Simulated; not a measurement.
# BeMgH2 (triplet): correlated methods under varied settings at scale of all distances = 1.130, part 2 of 2

Gaussian basis; the settings change from run to run.

### Step 8. MRCISD+Q(relaxed)(2,3)/def2-mTZVP

File in.yaml:

```yaml
crystal:
  periodic: [false, false, false]
  atoms:
    - {symbol: Be, position_ang: [0.000000, -0.072336, 2.163036]}
    - {symbol: Mg, position_ang: [0.000000, -0.041546, -0.742281]}
    - {symbol: H, position_ang: [0.000000, 1.185452, 1.165879]}
    - {symbol: H, position_ang: [0.000000, 0.463148, -2.606963]}
basis:
  gaussian: {orbitals: def2-mTZVP}
magnetization: {spin_polarized: false, initial_magnetization: 2}
correlation: {method: fic_mrcisd_q_relaxed, electrons: valence, active_space: {window: {electrons: 2, orbitals: 3}}}
```

Started as:

```bash
$ dft run in.yaml --threads 1 --pin off --events-out ev --progress --plain --max-ram 2393MiB
```

Log, cut to the lines that bear on the results:

```text
Functional definition: HF
  name "HF"
  cite "Fock, Z. Phys. 61, 126 (1930) doi:10.1007/BF01340294"
  parent pbe
[...]
366 factors; integrals over basis functions are off by at most 2.8e-4 eV
[...]
mean field -5857.89851758 eV, -215.2737998947 hartree, gradient 2.4e-6 eV, S^2 2.000000; 2 other end points of the search recorded, 0 dependent functions left out
reference -5857.89851758 eV, -215.2737998947 hartree; 10, 8 occupied and 21, 23 virtual orbitals, 366 factors
state -5857.89851758 eV, -215.2737998947 hartree
contracted CI cycle   1: correlation 0.00000000 eV, 0.0000000000 hartree, residual 2.78e1 eV
contracted CI cycle   2: correlation -3.59938414 eV, -0.1322749275 hartree, residual 3.30e0 eV
contracted CI cycle   3: correlation -3.73317056 eV, -0.1371914875 hartree, residual 1.06e0 eV
contracted CI cycle   4: correlation -3.74597529 eV, -0.1376620527 hartree, residual 2.75e-1 eV
contracted CI cycle   5: correlation -3.74715595 eV, -0.1377054411 hartree, residual 9.77e-2 eV
contracted CI cycle   6: correlation -3.74725768 eV, -0.1377091799 hartree, residual 2.38e-2 eV
contracted CI cycle   7: correlation -3.74726844 eV, -0.1377095750 hartree, residual 9.46e-3 eV
contracted CI cycle   8: correlation -3.74726972 eV, -0.1377096223 hartree, residual 3.10e-3 eV
contracted CI cycle   9: correlation -3.74726987 eV, -0.1377096277 hartree, residual 1.05e-3 eV
state -5857.89851758 eV, -215.2737998947 hartree; corrected -5861.88743352 eV, -215.4203898517 hartree
WARN: 1 active orbitals are nearly empty or full. The corrections depend on them more than the energy does, and are more stable in an active space without them
Total energy: -5861.88743352 eV, -215.4203898517 hartree
```

Wall time 1.2 s (1 thread of Arm Neoverse N1, shared host).

From the report: 5 determinants; active occupations 1.00, 1.00, 0.00. The report marks this result as in doubt.

### Step 9. NEVPT4(SD)(6,6)/6-31G

in.yaml: that of step 8 with these lines changed.

```diff
@@ -8,4 +8,6 @@
 basis:
-  gaussian: {orbitals: def2-mTZVP}
+  gaussian: {orbitals: 6-31G}
 magnetization: {spin_polarized: false, initial_magnetization: 2}
-correlation: {method: fic_mrcisd_q_relaxed, electrons: valence, active_space: {window: {electrons: 2, orbitals: 3}}}
+correlation: {method: fic_nevpt4_sd, electrons: valence, active_space: {window: {electrons: 6, orbitals: 6}}}
+accuracy: high
+scf: {lower_state_search: light}
```

The command is unchanged.

Log:

```text
Functional definition: HF
  name "HF"
  cite "Fock, Z. Phys. 61, 126 (1930) doi:10.1007/BF01340294"
  parent pbe
  exchange = exact_x
  correlation = 0
598 factors; integrals over basis functions are off by at most 3.9e-9 eV
mean field evaluation 1: about -5855.9321 eV, gradient 6.8e0 eV
mean field evaluation 2: about -5855.9546 eV, gradient 6.8e0 eV
mean field evaluation 4: about -5857.5126 eV, gradient 1.8e0 eV
mean field evaluation 8: about -5857.6273 eV, gradient 6.9e-3 eV
mean field evaluation 16: about -5856.8681 eV, gradient 2.3e0 eV
mean field -5857.62731893 eV, -215.2638335284 hartree, gradient 1.1e-8 eV, S^2 2.000000; 2 other end points of the search recorded, 0 dependent functions left out
reference -5857.62731893 eV, -215.2638335284 hartree; 10, 8 occupied and 16, 18 virtual orbitals, 598 factors
state -5858.54895486 eV, -215.2977030241 hartree
state -5858.54895486 eV, -215.2977030241 hartree; corrected -5859.20731921 eV, -215.3218974675 hartree
Total energy: -5859.20731921 eV, -215.3218974675 hartree
```

It took 1.9 s on 1 thread of Arm Neoverse N1, shared host.

From the report: 400 determinants; active occupations 1.98, 1.95, 1.00, 1.00, 0.04, 0.02.

### Step 10. MRCISD+Q(8,6)/6-31G

in.yaml: that of step 9 with these lines changed.

```diff
@@ -10,4 +10,2 @@
 magnetization: {spin_polarized: false, initial_magnetization: 2}
-correlation: {method: fic_nevpt4_sd, electrons: valence, active_space: {window: {electrons: 6, orbitals: 6}}}
-accuracy: high
-scf: {lower_state_search: light}
+correlation: {method: fic_mrcisd_q, electrons: valence, active_space: {window: {electrons: 8, orbitals: 6}, states: [{multiplicity: 3, weights: [1, 1, 1]}, {multiplicity: 5, weights: [1]}]}}
```

Same command.

Log:

```text
Functional definition: HF
  name "HF"
  cite "Fock, Z. Phys. 61, 126 (1930) doi:10.1007/BF01340294"
  parent pbe
  exchange = exact_x
  correlation = 0
561 factors; integrals over basis functions are off by at most 2.2e-7 eV
mean field evaluation 1: about -5855.9321 eV, gradient 6.8e0 eV
mean field evaluation 2: about -5855.9546 eV, gradient 6.8e0 eV
mean field evaluation 4: about -5857.5126 eV, gradient 1.8e0 eV
mean field evaluation 8: about -5857.6273 eV, gradient 6.9e-3 eV
mean field evaluation 16: about -5857.6264 eV, gradient 1.9e-1 eV
mean field -5857.62731891 eV, -215.2638335274 hartree, gradient 1.6e-6 eV, S^2 2.000000; 2 other end points of the search recorded, 0 dependent functions left out
reference -5857.62731891 eV, -215.2638335274 hartree; 10, 8 occupied and 16, 18 virtual orbitals, 561 factors
state -5857.45695929 eV, -215.2575729271 hartree
state -5856.13163535 eV, -215.2088681707 hartree
state -5854.95982696 eV, -215.1658050065 hartree
contracted CI cycle   1: correlation 0.00000000 eV, 0.0000000000 hartree, residual 8.14e0 eV
contracted CI cycle   2: correlation -1.57786447 eV, -0.0579854497 hartree, residual 2.42e0 eV
contracted CI cycle   3: correlation -1.71121974 eV, -0.0628861654 hartree, residual 8.56e-1 eV
contracted CI cycle   4: correlation -1.72492966 eV, -0.0633899960 hartree, residual 2.84e-1 eV
contracted CI cycle   5: correlation -1.72675064 eV, -0.0634569157 hartree, residual 8.64e-2 eV
contracted CI cycle   6: correlation -1.72695356 eV, -0.0634643727 hartree, residual 3.57e-2 eV
contracted CI cycle   7: correlation -1.72697985 eV, -0.0634653390 hartree, residual 1.30e-2 eV
contracted CI cycle   8: correlation -1.72698320 eV, -0.0634654621 hartree, residual 5.01e-3 eV
contracted CI cycle   9: correlation -1.72698367 eV, -0.0634654791 hartree, residual 1.88e-3 eV
state -5857.45695929 eV, -215.2575729271 hartree; corrected -5859.32160515 eV, -215.3260973984 hartree
contracted CI cycle   1: correlation 0.00000000 eV, 0.0000000000 hartree, residual 8.07e0 eV
contracted CI cycle   2: correlation -1.55804504 eV, -0.0572570990 hartree, residual 2.57e0 eV
contracted CI cycle   3: correlation -1.70144046 eV, -0.0625267837 hartree, residual 9.52e-1 eV
contracted CI cycle   4: correlation -1.71992288 eV, -0.0632060001 hartree, residual 3.05e-1 eV
contracted CI cycle   5: correlation -1.72246879 eV, -0.0632995605 hartree, residual 1.08e-1 eV
contracted CI cycle   6: correlation -1.72283515 eV, -0.0633130240 hartree, residual 5.00e-2 eV
contracted CI cycle   7: correlation -1.72290569 eV, -0.0633156164 hartree, residual 2.03e-2 eV
contracted CI cycle   8: correlation -1.72291654 eV, -0.0633160150 hartree, residual 7.91e-3 eV
contracted CI cycle   9: correlation -1.72291793 eV, -0.0633160661 hartree, residual 2.92e-3 eV
contracted CI cycle  10: correlation -1.72291809 eV, -0.0633160720 hartree, residual 1.15e-3 eV
state -5856.13163535 eV, -215.2088681707 hartree; corrected -5858.01788152 eV, -215.2781864389 hartree
contracted CI cycle   1: correlation 0.00000000 eV, 0.0000000000 hartree, residual 7.95e0 eV
contracted CI cycle   2: correlation -1.54031856 eV, -0.0566056630 hartree, residual 2.34e0 eV
contracted CI cycle   3: correlation -1.67380315 eV, -0.0615111311 hartree, residual 8.96e-1 eV
contracted CI cycle   4: correlation -1.69169627 eV, -0.0621686914 hartree, residual 3.48e-1 eV
contracted CI cycle   5: correlation -1.69480938 eV, -0.0622830959 hartree, residual 1.35e-1 eV
contracted CI cycle   6: correlation -1.69540676 eV, -0.0623050492 hartree, residual 6.32e-2 eV
contracted CI cycle   7: correlation -1.69550759 eV, -0.0623087548 hartree, residual 2.77e-2 eV
contracted CI cycle   8: correlation -1.69552392 eV, -0.0623093548 hartree, residual 1.19e-2 eV
contracted CI cycle   9: correlation -1.69552680 eV, -0.0623094607 hartree, residual 5.06e-3 eV
contracted CI cycle  10: correlation -1.69552732 eV, -0.0623094797 hartree, residual 2.33e-3 eV
contracted CI cycle  11: correlation -1.69552741 eV, -0.0623094831 hartree, residual 8.76e-4 eV
state -5854.95982696 eV, -215.1658050065 hartree; corrected -5856.79201291 eV, -215.2331365982 hartree
state -5852.33554436 eV, -215.0693643996 hartree
contracted CI cycle   1: correlation 0.00000000 eV, 0.0000000000 hartree, residual 7.17e0 eV
contracted CI cycle   2: correlation -1.47863807 eV, -0.0543389469 hartree, residual 2.56e0 eV
contracted CI cycle   3: correlation -1.60688679 eV, -0.0590520002 hartree, residual 9.12e-1 eV
contracted CI cycle   4: correlation -1.63000804 eV, -0.0599016906 hartree, residual 3.14e-1 eV
contracted CI cycle   5: correlation -1.63307493 eV, -0.0600143969 hartree, residual 1.32e-1 eV
contracted CI cycle   6: correlation -1.63362530 eV, -0.0600346223 hartree, residual 6.27e-2 eV
contracted CI cycle   7: correlation -1.63372319 eV, -0.0600382198 hartree, residual 2.24e-2 eV
contracted CI cycle   8: correlation -1.63373839 eV, -0.0600387784 hartree, residual 9.15e-3 eV
contracted CI cycle   9: correlation -1.63374047 eV, -0.0600388548 hartree, residual 3.83e-3 eV
contracted CI cycle  10: correlation -1.63374085 eV, -0.0600388689 hartree, residual 1.47e-3 eV
state -5852.33554436 eV, -215.0693643996 hartree; corrected -5854.15238054 eV, -215.1361318978 hartree
WARN: 1 active orbitals are nearly empty or full. The corrections depend on them more than the energy does, and are more stable in an active space without them
Total energy: -5857.07097003 eV, -215.2433880833 hartree
```

It took 3.5 s on 1 thread of Arm Neoverse N1, shared host.

From the report: 125 determinants; active occupations (of the averaged states) 2.00, 2.00, 1.72, 0.77, 0.76, 0.75. The report marks this result as in doubt.

### Step 11. The runs in one table

Where basis and cores are those of an earlier FCI/6-31G run (-5859.2211 eV), and the state is the same kind, the miss against it is given. † marks a result that the program doubts.

```
                                         level         correlated  functions  energy (eV)  from FCI (meV)    time
                                   CISD/STO-3G                all         16   -5784.6042                  0.75 s
        BCCD on UHF/def2-TZVP (relativity set)  outside noble gas         63   -5868.3741                   3.6 s
                            BCCD on ROHF/6-31G  outside noble gas         26   -5859.1650            56.0   0.9 s
  CASCI(8,6)/6-31G (lowest root of an average)                            26   -5857.6434                  0.93 s
                              CASCI(2,5)/6-31G                            26   -5857.6300          1591.1  0.24 s
                 BCCD/6-31G (on PBE0 orbitals)            valence         26   -5859.2641                   4.3 s
           MRCISD+Q(relaxed)(2,3)/def2-mTZVP †            valence         31   -5861.8874                   1.2 s
                         NEVPT4(SD)(6,6)/6-31G            valence         26   -5859.2073                   1.9 s
MRCISD+Q(8,6)/6-31G (mean of several states) †            valence         26   -5857.0710                   3.5 s
```

### Step 12. Outcome

The summary covers parts 1 to 2.

| quantity | value |
| --- | --- |
| runs | 9 |
| quickest | CASCI(2,5)/6-31G, 0.24 s |
| slowest | BCCD/6-31G (on PBE0 orbitals), 4.3 s |

What this shows: Total energies in different bases, with other cores or another treatment of relativity can't be set against each other. BCCD/6-31G (on PBE0 orbitals) took 18 times as long as CASCI(2,5)/6-31G; the jobs differ in more than the method. Hartree-Fock, CASSCF and CASCI lack dynamic correlation by design.
